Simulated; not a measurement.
# GePtBr6: further runs on a relaxed guess, part 2 of 3

Aim: for this structure of GePtBr6, see whether it has a gap, which orbitals make up the states near it and how charge is shared, tighten the relaxation, compute its phonons and get its elastic tensor.

DFT PBE, scalar-relativistic, plane waves, PAW. The steps go on from the part before.

### Step 3. Relaxing to 0.001 eV/Å, on the response runs' mesh and smearing

File input.yaml:

```yaml
crystal:
  lattice:
    - [0.0, 5.241518259, 5.241518259]
    - [5.241518259, 0.0, 5.241518259]
    - [5.241518259, 5.241518259, 0.0]
  atoms:
    - { symbol: Ge, position: [0.0, 0.0, 0.0] }
    - { symbol: Pt, position: [0.5, 0.5, 0.5] }
    - { symbol: Br, position: [0.7412541783, 0.2587458217, 0.2587458217] }
    - { symbol: Br, position: [0.2587458217, 0.7412541783, 0.7412541783] }
    - { symbol: Br, position: [0.2587458217, 0.7412541783, 0.2587458217] }
    - { symbol: Br, position: [0.7412541783, 0.2587458217, 0.7412541783] }
    - { symbol: Br, position: [0.2587458217, 0.2587458217, 0.7412541783] }
    - { symbol: Br, position: [0.7412541783, 0.7412541783, 0.2587458217] }
basis:
  ecutwfc: 420
kpoints:
  mp_grid: { grid: [6, 6, 6] }
hamiltonian:
  xc: pbe
scf:
  occupations: { method: fixed }
output:
  forces: true
  stress: true
  eigenvalues: true
relax:
  adjacent_minimum: "off"
  f_tol: 0.001
  max_steps: 60
  cell: { stress_tol: 0.01 }
```

The run is started by

```sh
$ dft run input.yaml --threads 1 --pin off --max-ram 2048MiB --backend cpu --events-out ev --progress --plain --runs-dir out
```

Standard output:

```text
Warning: RAYON_NUM_THREADS=1 ignored (pool sized by the plan → 1); use --threads N
[... 10 set-up lines as earlier in the session ...]
Crystal: 8 atoms, lattice volume = 288.006 Å³
Basis set: ecut = 420 eV, 5601 PW (Γ), exchange–correlation on 100×100×100 points (8 copies of the dense FFT grid, shifted against one another)
Bands: 45, of which v1, the nominal top of the filled ones, is band 37 counted from 1 (36 counted from 0)
[... 2 set-up lines as earlier in the session ...]
k-points: 16 of 216
[... 10 set-up lines as earlier in the session ...]
SCF iter   1: F=—  HF=-33518.654357 eV  |F-HF|=—  |Δ(HF+E_count)|=         —  Δρ=8.00e-3  dr2=2.43e-1  ethr=1.77e-3  ⟨swp⟩=5.3  Hψ=2645  notcnv=0  defer=96
preconditioner: auto → Resta (q_TF=auto, 2.175 Å⁻¹)  ε∞=4.1  [insulator: Δε(μ)=0.433 eV  Ē_g=9.296 eV  n_scr=58 (ndim 8)  ℏωp=16.4 eV  f_vac=0.223  ε∞_Penn≈4.1  vacuum switching on, ρ_ref=6.3e-3 e/Å³]
SCF iter   2: F=—  HF=-33518.630964 eV  |F-HF|=—  |Δ(HF+E_count)|=   2.34e-2  Δρ=4.09e-3  dr2=8.66e-2  ethr=3.29e-4  ⟨swp⟩=2.1  Hψ=1190  notcnv=0  defer=96
SCF iter   3: F=—  HF=-33518.619013 eV  |F-HF|=—  |Δ(HF+E_count)|=   1.20e-2  Δρ=1.87e-3  dr2=9.59e-3  ethr=1.17e-4  ⟨swp⟩=2.0  Hψ=1026  notcnv=0  defer=96
SCF iter   4: F=—  HF=-33518.616549 eV  |F-HF|=—  |Δ(HF+E_count)|=   2.46e-3  Δρ=5.15e-4  dr2=8.60e-4  ethr=1.30e-5  ⟨swp⟩=2.0  Hψ=1057  notcnv=0  defer=96
SCF iter   5: F=—  HF=-33518.616277 eV  |F-HF|=—  |Δ(HF+E_count)|=   2.72e-4  Δρ=8.32e-5  dr2=5.28e-5  ethr=1.16e-6  ⟨swp⟩=2.6  Hψ=1247  notcnv=0  defer=96
SCF iter   6: F=—  HF=-33518.616188 eV  |F-HF|=—  |Δ(HF+E_count)|=   8.90e-5  Δρ=4.04e-5  dr2=6.72e-6  ethr=7.13e-8  ⟨swp⟩=2.4  Hψ=1200  notcnv=0  defer=90
SCF iter   7: F=—  HF=-33518.616189 eV  |F-HF|=—  |Δ(HF+E_count)|=   2.63e-7  Δρ=1.09e-5  dr2=4.89e-7  ethr=9.08e-9  ⟨swp⟩=2.5  Hψ=1151  notcnv=0  defer=90
SCF iter   8: F=-33518.616189 eV  HF=-33518.616189 eV  |F-HF|=2.52e-8  |Δ(HF+E_count)|=   2.24e-7  Δρ=3.12e-6  dr2=2.16e-8  ethr=1.35e-10  ⟨swp⟩=16.4  Hψ=4280  notcnv=0
SCF 1 converged in 8 iterations: F = -33518.616189 eV  dr2 = 2.16e-8
relax step   1: F+E_penalty+E_count = -33518.61618884 eV  Δ(F+E_penalty+E_count) = +0.000e0 eV  max|allowed force component| = 4.036e-3 eV/Å  Δτ_max = 0.0000 Å  P = -0.046 GPa  Ω = 288.006 Å³  (8 SCF iters, dr2 threshold 1.00e-7 eV, accepted)
Crystal: 8 atoms, lattice volume = 287.370 Å³
Initial density: handed on by an earlier stage of this run
Initial wavefunctions: those handed on with the density
iter 1 solved again at ethr=8.35e-8 eV; its pass at ethr=3.10e-3 eV (dr2=6.18e-5 eV) is discarded
SCF iter   1: F=—  HF=-33518.616405 eV  |F-HF|=—  |Δ(HF+E_count)|=         —  Δρ=1.03e-4  dr2=5.31e-5  ethr=8.35e-8  ⟨swp⟩=3.3  Hψ=2912  notcnv=0  defer=95
preconditioner: auto → Resta (q_TF=auto, 2.176 Å⁻¹)  ε∞=4.1  [insulator: Δε(μ)=0.288 eV  Ē_g=9.241 eV  n_scr=58 (ndim 8)  ℏωp=16.4 eV  f_vac=0.226  ε∞_Penn≈4.1]
SCF iter   2: F=—  HF=-33518.616421 eV  |F-HF|=—  |Δ(HF+E_count)|=   1.56e-5  Δρ=4.68e-5  dr2=5.28e-6  ethr=7.18e-8  ⟨swp⟩=2.8  Hψ=1194  notcnv=0  defer=46
SCF iter   3: F=—  HF=-33518.616331 eV  |F-HF|=—  |Δ(HF+E_count)|=   9.00e-5  Δρ=1.90e-5  dr2=1.31e-6  ethr=7.13e-9  ⟨swp⟩=2.0  Hψ=1091  notcnv=0  defer=46
SCF iter   4: F=—  HF=-33518.616331 eV  |F-HF|=—  |Δ(HF+E_count)|=   1.39e-7  Δρ=1.20e-5  dr2=6.15e-7  ethr=1.77e-9  ⟨swp⟩=2.1  Hψ=1002  notcnv=0  defer=46
SCF iter   5: F=—  HF=-33518.616331 eV  |F-HF|=—  |Δ(HF+E_count)|=   8.91e-8  Δρ=2.85e-6  dr2=6.27e-8  ethr=8.30e-10  ⟨swp⟩=2.1  Hψ=956  notcnv=0  defer=46
SCF iter   6: F=—  HF=-33518.616331 eV  |F-HF|=—  |Δ(HF+E_count)|=   1.41e-8  Δρ=1.38e-6  dr2=1.10e-8  ethr=8.47e-11  ⟨swp⟩=2.4  Hψ=1130  notcnv=0  defer=46
SCF iter   7: F=-33518.616331 eV  HF=-33518.616331 eV  |F-HF|=1.50e-9  |Δ(HF+E_count)|=   8.99e-9  Δρ=3.00e-7  dr2=5.42e-10  ethr=7.25e-12  ⟨swp⟩=11.0  Hψ=3613  notcnv=0
SCF 2 converged in 7 iterations: F = -33518.616331 eV  dr2 = 5.42e-10
relax step   2: F+E_penalty+E_count = -33518.61633079 eV  Δ(F+E_penalty+E_count) = -1.419e-4 eV  max|allowed force component| = 7.762e-5 eV/Å  Δτ_max = 0.0013 Å  P = +0.012 GPa  Ω = 287.370 Å³  energy of the carried Pulay correction = +5.684e-5 eV  (7 SCF iters, dr2 threshold 5.37e-9 eV, accepted)
Crystal: 8 atoms, lattice volume = 287.487 Å³
iter 1 solved again at ethr=2.16e-9 eV; its pass at ethr=3.10e-3 eV (dr2=1.60e-6 eV) is discarded
SCF iter   1: F=—  HF=-33518.616311 eV  |F-HF|=—  |Δ(HF+E_count)|=         —  Δρ=1.46e-5  dr2=1.36e-6  ethr=2.16e-9  ⟨swp⟩=3.0  Hψ=2895  notcnv=0
preconditioner: auto → Resta (q_TF=auto, 2.176 Å⁻¹)  ε∞=4.1  [insulator: Δε(μ)=0.290 eV  Ē_g=9.240 eV  n_scr=58 (ndim 8)  ℏωp=16.4 eV  f_vac=0.226  ε∞_Penn≈4.1]
SCF iter   2: F=—  HF=-33518.616325 eV  |F-HF|=—  |Δ(HF+E_count)|=   1.39e-5  Δρ=6.70e-6  dr2=1.33e-7  ethr=1.84e-9  ⟨swp⟩=2.6  Hψ=1082  notcnv=0
SCF iter   3: F=—  HF=-33518.616325 eV  |F-HF|=—  |Δ(HF+E_count)|=   2.57e-8  Δρ=3.68e-6  dr2=4.85e-8  ethr=1.80e-10  ⟨swp⟩=2.2  Hψ=1164  notcnv=0
SCF iter   4: F=—  HF=-33518.616325 eV  |F-HF|=—  |Δ(HF+E_count)|=   5.05e-9  Δρ=1.67e-6  dr2=1.72e-8  ethr=6.56e-11  ⟨swp⟩=2.0  Hψ=966  notcnv=0
SCF iter   5: F=—  HF=-33518.616325 eV  |F-HF|=—  |Δ(HF+E_count)|=   1.85e-9  Δρ=4.59e-7  dr2=1.50e-9  ethr=2.32e-11  ⟨swp⟩=2.3  Hψ=1045  notcnv=0
SCF iter   6: F=-33518.616325 eV  HF=-33518.616325 eV  |F-HF|=2.91e-10  |Δ(HF+E_count)|=  2.98e-10  Δρ=2.12e-7  dr2=3.23e-10  ethr=1.00e-12  ⟨swp⟩=9.5  Hψ=3790  notcnv=0
SCF 3 converged in 6 iterations: F = -33518.616325 eV  dr2 = 3.23e-10
relax step   3: F+E_penalty+E_count = -33518.61632456 eV  Δ(F+E_penalty+E_count) = +6.234e-6 eV  max|allowed force component| = 1.041e-4 eV/Å  Δτ_max = 0.0002 Å  P = -0.000 GPa  Ω = 287.487 Å³  energy of the carried Pulay correction = +4.642e-5 eV  (6 SCF iters, dr2 threshold 3.45e-10 eV, accepted)
Initial wavefunctions: pseudopotential atomic-orbital guess (no wavefunctions were taken with the density)
iter 1 solved again at ethr=2.16e-6 eV; its pass at ethr=3.10e-3 eV (dr2=1.60e-3 eV) is discarded
SCF iter   1: F=—  HF=-33518.616361 eV  |F-HF|=—  |Δ(HF+E_count)|=         —  Δρ=3.29e-6  dr2=2.03e-8  ethr=2.16e-6  ⟨swp⟩=3.2  Hψ=4302  notcnv=0  defer=96
eigensolver tolerance schedule: the retry pair's looser diagonalisation over-reported the residual by 78683.60 of it (diagonalisation noise at an unbounded share of the residual, at the tolerance the schedule requests for it); recorded, not acted on — ethr = c·dr2/N_el stays at c = 1.0e-1
preconditioner: auto → Resta (q_TF=auto, 2.176 Å⁻¹)  ε∞=4.1  [insulator: Δε(μ)=0.290 eV  Ē_g=9.251 eV  n_scr=58 (ndim 8)  ℏωp=16.4 eV  f_vac=0.226  ε∞_Penn≈4.1]
SCF iter   2: F=—  HF=-33518.616294 eV  |F-HF|=—  |Δ(HF+E_count)|=   6.69e-5  Δρ=1.64e-6  dr2=5.34e-9  ethr=2.74e-11  ⟨swp⟩=4.9  Hψ=2291  notcnv=0  defer=96
SCF iter   3: F=—  HF=-33518.616294 eV  |F-HF|=—  |Δ(HF+E_count)|=   1.32e-9  Δρ=1.06e-6  dr2=2.04e-9  ethr=7.21e-12  ⟨swp⟩=2.1  Hψ=821  notcnv=0  defer=96
SCF iter   4: F=—  HF=-33518.616294 eV  |F-HF|=—  |Δ(HF+E_count)|=  3.64e-10  Δρ=5.45e-7  dr2=7.02e-10  ethr=2.76e-12  ⟨swp⟩=2.8  Hψ=1144  notcnv=0  defer=96
SCF iter   5: F=—  HF=-33518.616294 eV  |F-HF|=—  |Δ(HF+E_count)|=  1.38e-10  Δρ=2.01e-7  dr2=1.25e-10  ethr=1.00e-12  ⟨swp⟩=2.1  Hψ=992  notcnv=0  defer=96
SCF iter   6: F=—  HF=-33518.616294 eV  |F-HF|=—  |Δ(HF+E_count)|=  2.91e-11  Δρ=5.65e-8  dr2=6.11e-12  ethr=1.00e-12  ⟨swp⟩=1.0  Hψ=673  notcnv=0  defer=96
SCF iter   7: F=-33518.616294 eV  HF=-33518.616294 eV  |F-HF|=0.00e0  |Δ(HF+E_count)|=  1.46e-11  Δρ=8.50e-9  dr2=2.57e-13  ethr=1.00e-12  ⟨swp⟩=17.9  Hψ=4906  notcnv=0
SCF 4 converged in 7 iterations: F = -33518.616294 eV  dr2 = 2.57e-13
relax step   4: F+E_penalty+E_count = -33518.61629441 eV  Δ(F+E_penalty+E_count) = +3.015e-5 eV  max|allowed force component| = 9.844e-5 eV/Å  Δτ_max = 0.0000 Å  P = -0.000 GPa  Ω = 287.487 Å³  stress off target by 2.16e-4 GPa  SCF on the basis re-selected at this cell (its energy is not comparable with the rows above)  (7 SCF iters)
basis re-selected at this cell: Δ(F+E_penalty+E_count) = +3.015e-5 eV, ΔP = +0.000 GPa vs the last step (what re-selecting the basis moved, of the pressure what is left beyond the Pulay correction that the steps carried, after the strain that the cell walked since its last selection, with what the two solves' SCF thresholds leave and, on support functions, any second-order correction that the steps lacked; it is no measure of the basis error at this ecutwfc). This SCF's stress stands 2.16e-4 GPa from its target on what of the cell is left free (relax.cell.stress_tol is 1.00e-2 GPa) and its largest allowed force component is 9.84e-5 eV/Å (relax.f_tol is 1.00e-3 eV/Å): within both
SCF converged after 7 iterations
Free energy (F): -33518.616294 eV
Harris-Foulkes:  -33518.616294 eV  (|F-HF|=0.00e0)
Internal energy: -33518.616294 eV  (E = F + TS)
E sigma→0 (E₀):  -33518.616294 eV
Fermi energy:    1.556289 eV
--- Per-component energies (eV) ---
  E_band       = -915.704899
  E_kinetic    = 1537.753223
  E_local      = -9062.993754  (includes V_loc(G=0)·N_el)
  E_nonlocal   = 1034.967449
  E_hartree    = 3607.152743
  E_xc         = -1916.317877
  E_vxc        = -978.242541  (∫ρ·V_xc dr)
  E_paw        = -24949.092375  (= ΣΔE_a)
  E_vpaw       = -661.495327  (= ΣTr[D̂ρ^β])
  E_aug_tail   = 0.000550  (compensation charges beyond the density's cutoff)
  E_ewald      = -3770.086255
  E_smearing   = -0.000000  (= −TS)
  E_closure    = 0.000000  (closes the sum)
  Σ components = -33518.616294   (vs F -33518.616294, Δ=0.00e0)
--- Forces (eV/Å), atoms counted from 1 ---
  atom   1  Ge     0.00000000    -0.00000000    -0.00000000
  atom   2  Pt     0.00000000    -0.00000000     0.00000000
  atom   3  Br     0.00009844    -0.00000000     0.00000000
  atom   4  Br    -0.00009844     0.00000000     0.00000000
  atom   5  Br    -0.00000000     0.00009844     0.00000000
  atom   6  Br    -0.00000000    -0.00009844     0.00000000
  atom   7  Br    -0.00000000     0.00000000     0.00009844
  atom   8  Br    -0.00000000    -0.00000000    -0.00009844
  max |Σ_I F_I| component: 6.56e-17 eV/Å
--- Stress (GPa, compression-positive) ---
       -0.000216       0.000000      -0.000000
        0.000000      -0.000216       0.000000
       -0.000000       0.000000      -0.000216
  P = ⅓ Tr σ = -0.0002 GPa (-0.002 kbar)
--- Band table (eV; the first three rows and the last of 16) ---
  k-point 0: bands = ["-96.8290", "-51.0365", "-51.0365", "-51.0365", "-23.4125", "-23.4125", "-23.3938", "-23.3938", "-23.3938", "-12.9646", "-12.1749", "-12.1749", "-12.1749", "-12.0323", "-12.0323", "-6.8191", "-2.9203", "-2.9203", "-2.4499", "-2.4499", "-2.4499", "-2.0476", "-2.0476", "-2.0476", "-1.4397", "0.5637", "0.5637", "0.5637", "0.7261", "0.7261", "0.7261", "0.8202", "0.8202", "0.8202", "1.5563", "1.5563", "1.5563", "2.9952", "2.9952", "4.8562", "4.8562", "4.8562", "7.2137", "8.1269", "8.2315"]
  k-point 1: bands = ["-96.8290", "-51.0365", "-51.0365", "-51.0365", "-23.4125", "-23.4125", "-23.3938", "-23.3938", "-23.3938", "-12.9221", "-12.2385", "-12.1714", "-12.1714", "-12.0363", "-12.0363", "-6.7044", "-3.1397", "-3.1397", "-2.9525", "-2.1080", "-2.1080", "-2.0191", "-2.0022", "-2.0022", "-0.9752", "0.3639", "0.3639", "0.4219", "0.7719", "0.8203", "0.8203", "0.8944", "0.8944", "0.9842", "1.4169", "1.4169", "1.4951", "2.5231", "2.5231", "4.5307", "5.4893", "5.4893", "7.4425", "8.2958", "8.5008"]
  k-point 2: bands = ["-96.8290", "-51.0365", "-51.0365", "-51.0365", "-23.4125", "-23.4125", "-23.3938", "-23.3938", "-23.3938", "-12.8030", "-12.3986", "-12.1638", "-12.1638", "-12.0450", "-12.0450", "-6.4407", "-3.6101", "-3.3582", "-3.3582", "-1.9668", "-1.9556", "-1.9556", "-1.5101", "-1.5101", "-0.5684", "0.1330", "0.1330", "0.5187", "0.7978", "0.7978", "0.8972", "0.9268", "0.9268", "1.1053", "1.1053", "1.1359", "1.3392", "2.0299", "2.0299", "3.8991", "6.4932", "6.4932", "8.0206", "8.7331", "8.9146"]
  k-point 15: bands = ["-96.8290", "-51.0365", "-51.0365", "-51.0365", "-23.4125", "-23.4125", "-23.3938", "-23.3938", "-23.3938", "-12.6422", "-12.4828", "-12.1896", "-12.1853", "-12.1251", "-12.0365", "-6.3983", "-3.5340", "-3.0478", "-2.3792", "-2.2420", "-2.1474", "-1.9720", "-1.8483", "-1.8348", "-0.9028", "-0.1403", "0.0645", "0.1844", "0.3669", "0.3749", "0.5389", "0.7880", "0.9379", "1.0273", "1.3004", "1.3782", "1.3832", "2.2256", "3.8455", "5.4610", "5.4763", "5.6591", "8.1177", "9.3116", "9.3545"]
--- Relaxed structure (3 steps of the walk, 3 accepted, 1 SCFs on fresh bases) ---
  F+E_penalty+E_count = -33518.61629441 eV   max|allowed force component| = 9.844e-5 eV/Å   (the final SCF, on the basis selected at the relaxed cell)
  cell:  # Å, volume = 287.4867 Å³
    - [-1.170343263805706e-34, 5.238367270969781, 5.238367270969781]
    - [5.238367270969781, -2.8024546180925747e-34, 5.238367270969781]
    - [5.238367270969781, 5.238367270969781, -9.155746621609264e-35]
  atoms:
    - { symbol: Ge, position: [-1.6483269989871518e-20, -1.712967273457249e-20, 1.1958450776965657e-20] }
    - { symbol: Pt, position: [0.5, 0.5, 0.5] }
    - { symbol: Br, position: [0.7413639884014729, 0.25863601159852695, 0.258636011598527] }
    - { symbol: Br, position: [0.2586360115985269, 0.7413639884014729, 0.741363988401473] }
    - { symbol: Br, position: [0.25863601159852695, 0.7413639884014729, 0.258636011598527] }
    - { symbol: Br, position: [0.7413639884014729, 0.2586360115985269, 0.741363988401473] }
    - { symbol: Br, position: [0.25863601159852695, 0.25863601159852695, 0.7413639884014729] }
    - { symbol: Br, position: [0.7413639884014729, 0.7413639884014729, 0.2586360115985269] }
```

Wall time 49 s (1 thread of Intel Xeon Platinum 8259CL at 2.50GHz (Skylake/Cascade Lake), shared host); peak memory 0.65 GiB.

Relaxation path:

```
step  energy from step 1 (eV/cell)  largest force component (eV/Å)  pressure (GPa)  volume (Å³)
   1                        0.0000                          0.0040           -0.05       288.01
   2                       -0.0001                          0.0001            0.01       287.37
   3                       -0.0001                          0.0001            0.00       287.49
   4                       -0.0001                          0.0001            0.00       287.49
```

Step 1 is the start. Step 4 repeats the geometry before it on a plane-wave basis chosen anew for that cell, so its energy need not be comparable with the rows above.

Lengths and angles in the start's conventional setting:

|  | before | after | change |
| --- | --- | --- | --- |
| a (Å) | 10.483 | 10.477 | -0.1 % |
| b (Å) | 10.483 | 10.477 | -0.1 % |
| c (Å) | 10.483 | 10.477 | -0.1 % |
| volume (Å³/atom) | 36.00 | 35.94 | -0.2 % |
| shortest distance (Å) | 2.529 | 2.529 | 0.0 % |
| space group (0.01 Å) | Fm-3m | Fm-3m | same |

Forces and stress were held to the start's 48 operations: a distortion of lower symmetry was not tested.

### Step 4. A run with other settings

File input.yaml:

```yaml
crystal:
  lattice:
    - [0.0, 5.238367271, 5.238367271]
    - [5.238367271, 0.0, 5.238367271]
    - [5.238367271, 5.238367271, 0.0]
  atoms:
    - { symbol: Ge, position: [0.0, 0.0, 0.0] }
    - { symbol: Pt, position: [0.5, 0.5, 0.5] }
    - { symbol: Br, position: [0.7413639884, 0.2586360116, 0.2586360116] }
    - { symbol: Br, position: [0.2586360116, 0.7413639884, 0.7413639884] }
    - { symbol: Br, position: [0.2586360116, 0.7413639884, 0.2586360116] }
    - { symbol: Br, position: [0.7413639884, 0.2586360116, 0.7413639884] }
    - { symbol: Br, position: [0.2586360116, 0.2586360116, 0.7413639884] }
    - { symbol: Br, position: [0.7413639884, 0.7413639884, 0.2586360116] }
basis:
  ecutwfc: 420
  ecutrho_ratio: 0
kpoints:
  mp_grid: { grid: [6, 6, 6] }
hamiltonian:
  xc: pbe
scf:
  occupations: { method: fixed }
  max_iter: 100
output:
  forces: true
  eigenvalues: true
  stress: true
```

The run is started by

```sh
$ dft run input.yaml --threads 1 --pin off --max-ram 2048MiB --backend cpu --events-out ev --progress --plain --runs-dir out
```

Standard output:

```text
Error: invalid value for `basis.ecutrho_ratio`: must be in [1, 1024]; got 0
```

It took 0.15 s on 1 thread of Intel Xeon Platinum 8259CL at 2.50GHz (Skylake/Cascade Lake), shared host; peak memory 0.096 GiB.

### Step 5. Reading the log

The run ended at the input check. It says: «invalid value for `basis.ecutrho_ratio`: must be in [1, 1024]; got 0»

Look at the input: basis.ecutrho_ratio is 0. A value lies outside the range that the key allows.

Fix: delete basis.ecutrho_ratio (the default then holds).

### Step 6. Zone-centre modes

File input.yaml:

```yaml
crystal:
  lattice:
    - [0.0, 5.238367271, 5.238367271]
    - [5.238367271, 0.0, 5.238367271]
    - [5.238367271, 5.238367271, 0.0]
  atoms:
    - { symbol: Ge, position: [0.0, 0.0, 0.0] }
    - { symbol: Pt, position: [0.5, 0.5, 0.5] }
    - { symbol: Br, position: [0.7413639884, 0.2586360116, 0.2586360116] }
    - { symbol: Br, position: [0.2586360116, 0.7413639884, 0.7413639884] }
    - { symbol: Br, position: [0.2586360116, 0.7413639884, 0.2586360116] }
    - { symbol: Br, position: [0.7413639884, 0.2586360116, 0.7413639884] }
    - { symbol: Br, position: [0.2586360116, 0.2586360116, 0.7413639884] }
    - { symbol: Br, position: [0.7413639884, 0.7413639884, 0.2586360116] }
basis:
  ecutwfc: 420
kpoints:
  mp_grid: { grid: [6, 6, 6] }
hamiltonian:
  xc: pbe
scf:
  occupations: { method: fixed }
output:
  eigenvalues: true
phonons:
  method: dfpt
  dielectric: true
  rigid_motions: translations
  eigenvectors: true
```

The run is started by

```sh
$ dft run input.yaml --threads 1 --pin off --max-ram 2048MiB --backend cpu --events-out ev --progress --plain --runs-dir out
```

Standard output:

```text
Warning: RAYON_NUM_THREADS=1 ignored (pool sized by the plan → 1); use --threads N
[... 10 set-up lines as earlier in the session ...]
Crystal: 8 atoms, lattice volume = 287.487 Å³
Basis set: ecut = 420 eV, 5601 PW (Γ), exchange–correlation on 100×100×100 points (8 copies of the dense FFT grid, shifted against one another)
Bands: 45, of which v1, the nominal top of the filled ones, is band 37 counted from 1 (36 counted from 0)
[... 1 set-up line as earlier in the session ...]
k-points: 68 of 216 (irreducible under 2 space group operations, time reversal used)
[... 10 set-up lines as earlier in the session ...]
SCF iter   1: F=—  HF=-33518.654679 eV  |F-HF|=—  |Δ(HF+E_count)|=         —  Δρ=8.05e-3  dr2=2.45e-1  ethr=1.77e-3  ⟨swp⟩=5.3  Hψ=11077  notcnv=0  defer=408
preconditioner: auto → Resta (q_TF=auto, 2.176 Å⁻¹)  ε∞=4.1  [insulator: Δε(μ)=0.433 eV  Ē_g=9.305 eV  n_scr=58 (ndim 8)  ℏωp=16.4 eV  f_vac=0.222  ε∞_Penn≈4.1  vacuum switching on, ρ_ref=6.3e-3 e/Å³]
SCF iter   2: F=—  HF=-33518.631161 eV  |F-HF|=—  |Δ(HF+E_count)|=   2.35e-2  Δρ=4.11e-3  dr2=8.73e-2  ethr=3.32e-4  ⟨swp⟩=2.2  Hψ=5070  notcnv=0  defer=408
SCF iter   3: F=—  HF=-33518.619156 eV  |F-HF|=—  |Δ(HF+E_count)|=   1.20e-2  Δρ=1.88e-3  dr2=9.57e-3  ethr=1.18e-4  ⟨swp⟩=2.0  Hψ=4368  notcnv=0  defer=408
SCF iter   4: F=—  HF=-33518.616660 eV  |F-HF|=—  |Δ(HF+E_count)|=   2.50e-3  Δρ=5.14e-4  dr2=8.53e-4  ethr=1.29e-5  ⟨swp⟩=2.0  Hψ=4486  notcnv=0  defer=408
SCF iter   5: F=—  HF=-33518.616392 eV  |F-HF|=—  |Δ(HF+E_count)|=   2.69e-4  Δρ=8.32e-5  dr2=5.24e-5  ethr=1.15e-6  ⟨swp⟩=2.8  Hψ=5572  notcnv=0  defer=408
SCF iter   6: F=—  HF=-33518.616372 eV  |F-HF|=—  |Δ(HF+E_count)|=   2.00e-5  Δρ=4.05e-5  dr2=6.82e-6  ethr=7.08e-8  ⟨swp⟩=2.1  Hψ=4666  notcnv=0  defer=383
SCF iter   7: F=—  HF=-33518.616294 eV  |F-HF|=—  |Δ(HF+E_count)|=   7.75e-5  Δρ=1.11e-5  dr2=4.86e-7  ethr=9.22e-9  ⟨swp⟩=2.3  Hψ=5084  notcnv=0  defer=282
SCF iter   8: F=—  HF=-33518.616294 eV  |F-HF|=—  |Δ(HF+E_count)|=   2.36e-7  Δρ=3.15e-6  dr2=2.20e-8  ethr=6.57e-10  ⟨swp⟩=2.1  Hψ=4916  notcnv=0  defer=282
SCF iter   9: F=—  HF=-33518.616294 eV  |F-HF|=—  |Δ(HF+E_count)|=   2.73e-8  Δρ=4.61e-7  dr2=7.71e-10  ethr=2.97e-11  ⟨swp⟩=2.0  Hψ=4230  notcnv=0  defer=282
SCF iter  10: F=-33518.616294 eV  HF=-33518.616294 eV  |F-HF|=4.37e-11  |Δ(HF+E_count)|=  5.60e-10  Δρ=1.19e-7  dr2=4.31e-11  ethr=1.00e-12  ⟨swp⟩=19.0  Hψ=23305  notcnv=0
SCF 1 converged in 10 iterations: F = -33518.616294 eV  dr2 = 4.31e-11
NSCF: frozen V_eff on 68 k-points
NSCF: frozen V_eff on 34 k-points
DFPT response loops at Γ: preconditioner auto → none (the input reference at scf.mixing.eps_inf says where Resta's filter doesn't serve); β = 0.50; Broyden in place of MSR1
the run's response loops start from zero, take more passes and end by a threshold: the memory limit or budget leaves too little room for the subspace of the ground state's own states beside the solves, or none could be made (phonons.method)
WARN: field response: the 6×6×6 k-mesh looks too coarse for the field response at k = (0.0000, 0.0000, -0.5000), direct gap 0.687 eV: take ε∞, Z* and everything formed from them as unconverged in the mesh. The response there varies over an interband length of 5.05 Å as this mesh's differences read it, which a coarse mesh reads short; the mesh's real-space period, 44.4 Å, is under 14 times that, 70.8 Å: for the points inside a basis there was no room: the run's memory limit does not hold the making of the basis; else type a denser kpoints.mp_grid, and compare
```

Wall time 6.9 min (1 thread of Intel Xeon Platinum 8259CL at 2.50GHz (Skylake/Cascade Lake), shared host).

Time ran out before the run ended; nothing from it is used below.

(Part 2 of 3 ends here.)
